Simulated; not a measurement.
# InP: scans of the energy surface, part 3 of 3

This session takes InP and sets out to compute the harmonic modes and trace the energy along mode 4.

DFT PBE, scalar-relativistic, plane waves, PAW. Earlier steps stand in the parts before.

## Step 14: At x = 0.075 Å

Input file input.yaml:

```yaml
crystal:
  lattice:
    - [4.1681106533, 0.0, 0.0]
    - [-2.0840553266, 3.6096897115, 0.0]
    - [0.0, 0.0, 6.83999007]
  atoms:
    - { symbol: In, position: [0.6846604308, 0.3333333333, 0.50019625] }
    - { symbol: In, position: [0.3153395692, 0.6666666667, 0.00019625] }
    - { symbol: P, position: [0.6505530291, 0.3333333333, 0.87480475] }
    - { symbol: P, position: [0.3494469709, 0.6666666667, 0.37480475] }
basis:
  ecutwfc: 420
kpoints:
  mp_grid: { grid: [6, 6, 4] }
hamiltonian:
  xc: pbe
scf:
  occupations: { method: gaussian, width: 0.05 }
output:
  forces: true
  stress: true
  eigenvalues: true
```

Command:

```console
$ dft run input.yaml --threads 2 --pin off --max-ram 5120MiB --backend cpu --events-out ev --progress --plain --runs-dir out
```

What it wrote (excerpt; [...] marks lines left out):

```text
[...]
SCF converged after 6 iterations
Free energy (F): -12707.960109 eV
[...]
E sigma→0 (E₀):  -12707.960109 eV
Fermi energy:    7.106094 eV
[...]
--- Forces (eV/Å), atoms counted from 1 ---
  atom   1  In    -0.07829181    -0.00395759     0.02129370
  atom   2  In     0.07829181     0.00395759     0.02129370
  atom   3  P      0.01985173    -0.00056727    -0.02128792
  atom   4  P     -0.01985173     0.00056727    -0.02128792
[...]
--- Stress (GPa, compression-positive) ---
        1.734338      -0.106675       0.000000
       -0.106675       1.775389       0.000000
        0.000000       0.000000       1.580568
  P = ⅓ Tr σ = 1.6968 GPa (16.968 kbar)
--- Band table (eV; the first three rows and the last of 60) ---
[... band rows left out ...]
[...]
```

Run time: 4 s. Hardware: 2 threads of Intel Xeon Platinum 8488C (Sapphire Rapids), shared host; peak memory 0.46 GiB.

## Step 15: Point x = 0.045 Å

Input file input.yaml:

```yaml
crystal:
  lattice:
    - [4.1681106533, 0.0, 0.0]
    - [-2.0840553266, 3.6096897115, 0.0]
    - [0.0, 0.0, 6.83999007]
  atoms:
    - { symbol: In, position: [0.6774629252, 0.3333333333, 0.50019625] }
    - { symbol: In, position: [0.3225370748, 0.6666666667, 0.00019625] }
    - { symbol: P, position: [0.6569984841, 0.3333333333, 0.87480475] }
    - { symbol: P, position: [0.3430015159, 0.6666666667, 0.37480475] }
basis:
  ecutwfc: 420
kpoints:
  mp_grid: { grid: [6, 6, 4] }
hamiltonian:
  xc: pbe
scf:
  occupations: { method: gaussian, width: 0.05 }
output:
  forces: true
  stress: true
  eigenvalues: true
```

Command:

```console
$ dft run input.yaml --threads 2 --pin off --max-ram 5120MiB --backend cpu --events-out ev --progress --plain --runs-dir out
```

What it wrote (excerpt; [...] marks lines left out):

```text
[...]
SCF converged after 6 iterations
Free energy (F): -12707.964693 eV
[...]
E sigma→0 (E₀):  -12707.964693 eV
Fermi energy:    7.102741 eV
[...]
--- Forces (eV/Å), atoms counted from 1 ---
  atom   1  In    -0.04664808    -0.00142688     0.00919528
  atom   2  In     0.04664808     0.00142688     0.00919528
  atom   3  P      0.01150897    -0.00019837    -0.00918844
  atom   4  P     -0.01150897     0.00019837    -0.00918844
[...]
--- Stress (GPa, compression-positive) ---
        1.752137      -0.063952       0.000000
       -0.063952       1.766868       0.000000
        0.000000       0.000000       1.664098
  P = ⅓ Tr σ = 1.7277 GPa (17.277 kbar)
--- Band table (eV; the first three rows and the last of 60) ---
[... band rows left out ...]
[...]
```

It took 4.1 s on 2 threads of Intel Xeon Platinum 8488C (Sapphire Rapids), shared host; peak memory 0.46 GiB.

## Step 16: Changed: pseudopotentials.kind nc, pseudopotentials.accuracy standard, ecutwfc left out

Edit input.yaml of step 15 so:

```diff
@@ -10,4 +10,2 @@
     - { symbol: P, position: [0.3430015159, 0.6666666667, 0.37480475] }
-basis:
-  ecutwfc: 420
 kpoints:
@@ -16,2 +14,3 @@
   xc: pbe
+  pseudopotentials: { kind: nc, accuracy: standard }
 scf:
@@ -20,3 +19,3 @@
   forces: true
+  eigenvalues: true
   stress: true
-  eigenvalues: true
```

Command:

```console
$ dft run input.yaml --threads 2 --pin off --max-ram 5120MiB --backend cpu --events-out ev --progress --plain --runs-dir out
```

What it wrote (excerpt; [...] marks lines left out):

```text
Warning: RAYON_NUM_THREADS=2 ignored (pool sized by the plan → 2); use --threads N
[...]
Pseudopotentials: kind: nc
Pseudopotential: In, nc, valence charge 13, recommended cutoff 952.398519 eV (normal), In.nc.paw (PseudoDojo's, or run here from an input of PseudoDojo's; its table is named by hamiltonian.pseudopotentials.accuracy)
[...]
  atom   1  In    -0.04659841    -0.00143514     0.00954753
  atom   2  In     0.04659841     0.00143514     0.00954753
  atom   3  P      0.01106970    -0.00020766    -0.00953815
  atom   4  P     -0.01106970     0.00020766    -0.00953815
[...]
--- Stress (GPa, compression-positive) ---
        1.828517      -0.063476       0.000000
       -0.063476       1.843074       0.000000
        0.000000       0.000000       1.742991
  P = ⅓ Tr σ = 1.8049 GPa (18.049 kbar)
--- Band table (eV; the first three rows and the last of 60) ---
[... band rows left out ...]
[...]
```

Wall time 16 s (2 threads of Intel Xeon Platinum 8488C (Sapphire Rapids), shared host); peak memory 0.66 GiB.

```tsv
run	ending	energy change	pressure (GPa)	gap (eV)	force (eV/Å)	cycles	time
step 15	converged	-	1.7	0.64	0.05	6	4.1 s
variant	converged	not comparable	1.8	0.63	0.05	8	16 s
```

A change of potentials puts the total energy on another scale; pressure, gap, moments and forces, where computed, barely move. Cost: 8 SCF cycles against 6, 16 s against 4.1 s.

## Step 17: x = 0.015 Å

Input file input.yaml:

```yaml
crystal:
  lattice:
    - [4.1681106533, 0.0, 0.0]
    - [-2.0840553266, 3.6096897115, 0.0]
    - [0.0, 0.0, 6.83999007]
  atoms:
    - { symbol: In, position: [0.6702654195, 0.3333333333, 0.50019625] }
    - { symbol: In, position: [0.3297345805, 0.6666666667, 0.00019625] }
    - { symbol: P, position: [0.6634439392, 0.3333333333, 0.87480475] }
    - { symbol: P, position: [0.3365560608, 0.6666666667, 0.37480475] }
basis:
  ecutwfc: 420
kpoints:
  mp_grid: { grid: [6, 6, 4] }
hamiltonian:
  xc: pbe
scf:
  occupations: { method: gaussian, width: 0.05 }
output:
  forces: true
  stress: true
  eigenvalues: true
```

Command:

```console
$ dft run input.yaml --threads 2 --pin off --max-ram 5120MiB --backend cpu --events-out ev --progress --plain --runs-dir out
```

What it wrote (excerpt; [...] marks lines left out):

```text
[...]
SCF converged after 6 iterations
Free energy (F): -12707.966965 eV
[...]
E sigma→0 (E₀):  -12707.966965 eV
Fermi energy:    7.097541 eV
[...]
--- Forces (eV/Å), atoms counted from 1 ---
  atom   1  In    -0.01549426    -0.00015910     0.00307645
  atom   2  In     0.01549426     0.00015910     0.00307645
  atom   3  P      0.00376848    -0.00002129    -0.00306824
  atom   4  P     -0.00376848     0.00002129    -0.00306824
[...]
--- Stress (GPa, compression-positive) ---
        1.760930      -0.021307       0.000000
       -0.021307       1.762565       0.000000
        0.000000       0.000000       1.706469
  P = ⅓ Tr σ = 1.7433 GPa (17.433 kbar)
--- Band table (eV; the first three rows and the last of 60) ---
[... band rows left out ...]
[...]
```

Wall time 4.2 s (2 threads of Intel Xeon Platinum 8488C (Sapphire Rapids), shared host); peak memory 0.46 GiB.

## Step 18: Variant: mp_grid.shift [0.5, 0.5, 0.5], preconditioner kerker_dos

Edit input.yaml of step 17 so:

```diff
@@ -13,3 +13,3 @@
 kpoints:
-  mp_grid: { grid: [6, 6, 4] }
+  mp_grid: { grid: [6, 6, 4], shift: [0.5, 0.5, 0.5] }
 hamiltonian:
@@ -18,5 +18,6 @@
   occupations: { method: gaussian, width: 0.05 }
+  mixing: { preconditioner: kerker_dos }
 output:
   forces: true
+  eigenvalues: true
   stress: true
-  eigenvalues: true
```

Command:

```console
$ dft run input.yaml --threads 2 --pin off --max-ram 5120MiB --backend cpu --events-out ev --progress --plain --runs-dir out
```

What it wrote (excerpt; [...] marks lines left out):

```text
Warning: RAYON_NUM_THREADS=2 ignored (pool sized by the plan → 2); use --threads N
[...]
[... 4 set-up lines as earlier in the session ...]
[...]
Crystal: 4 atoms, lattice volume = 102.912 Å³
[...]
  atom   1  In    -0.01541164    -0.00017964    -0.00206072
  atom   2  In     0.01541164     0.00017964    -0.00206072
  atom   3  P      0.00512976    -0.00075296     0.00205786
  atom   4  P     -0.00512976     0.00075296     0.00205786
[...]
--- Stress (GPa, compression-positive) ---
        1.691571       0.032901       0.000000
        0.032901       1.756188       0.000000
        0.000000       0.000000       1.805635
  P = ⅓ Tr σ = 1.7511 GPa (17.511 kbar)
--- Band table (eV; the first three rows and the last of 36) ---
[... band rows left out ...]
[...]
```

It took 2.9 s on 2 threads of Intel Xeon Platinum 8488C (Sapphire Rapids), shared host; peak memory 0.42 GiB.

```tsv
run	ending	energy change	pressure (GPa)	gap (eV)	force (eV/Å)	cycles	time
step 17	converged	0	1.7	0.65	0.02	6	4.2 s
variant	converged	-4.2 meV/atom	1.8	1.70	0.02	7	2.9 s
```

Changing the k-point mesh and mixing moves the energy by -4.2 meV/atom, and the gap on the mesh goes from 0.65 to 1.70 eV. Sampling errors of the energy have no fixed sign. Of the settings changed, the mesh is the one that moves energies this far. A gap read on a mesh depends on which points the mesh holds, and a coarse mesh shifts the density too. Cost: 7 SCF cycles against 6, 2.9 s against 4.2 s.

## Step 19: Results of the scan

All points in order; energies are free energies above the reference cell:

```tsv
x (Å)	ΔE (meV/cell)	force along the mode (eV/Å)	pressure (GPa)	gap on the mesh (eV)
-0.120	18.5	0.316	1.6	0.60
-0.060	4.6	0.153	1.7	0.63
0.000	0.0	0.000	1.7	0.66
0.015	0.3	-0.038	1.7	0.65
0.030	1.1	-0.076	1.7	0.64
0.045	2.6	-0.114	1.7	0.64
0.075	7.1	-0.192	1.7	0.62
0.090	10.3	-0.233	1.7	0.62
0.105	14.1	-0.274	1.7	0.61
```

Not run, since symmetry makes them alike: 0.120 repeats -0.120, -0.090 repeats 0.090, 0.060 repeats -0.060, -0.030 repeats 0.030. Energy, pressure and gap are the same there.

## Step 20: Outcome

This closing draws on all 3 parts.

| quantity | value |
| --- | --- |
| modes | 12 from 0 to 326 cm⁻¹ |
| harmonic wavenumber of the mode (freezing in a mode) | 49 cm⁻¹ |
| the same from the force at an amplitude of 0.015 Å (freezing in a mode) | 50 cm⁻¹ |
| step 4, run with scf.algorithm direct_min (against step 3) | 0.0 meV/atom |
| step 8, run with ecutwfc 18.4 Ry, occupations.method fermi_dirac, occupations.width 0.001 (against step 7) | +551.1 meV/atom; the gap on the mesh goes from 0.60 to 0.65 eV |
| step 10, run with mp_grid.grid [2, 2, 1], n_extra_bands 8 (against step 9) | +383.9 meV/atom; the pressure goes from 1.7 to 2.5 GPa; the gap on the mesh goes from 0.62 to 0.55 eV |
| step 16, run with pseudopotentials.kind nc, pseudopotentials.accuracy standard, ecutwfc left out (against step 15) | converged |
| step 18, run with mp_grid.shift [0.5, 0.5, 0.5], preconditioner kerker_dos (against step 17) | -4.2 meV/atom; the gap on the mesh goes from 0.65 to 1.70 eV |

**Reading.** Normal modes: the cell is stable against its own zone-centre modes, which says nothing of other wave vectors. Freezing in a mode: the force at the smallest amplitude gives 50 cm⁻¹ against 49 cm⁻¹ from the phonon run, so the curve is close to a parabola there. No sampled point lies below the undisturbed cell. The gap on the mesh stays between 0.60 and 0.66 eV.
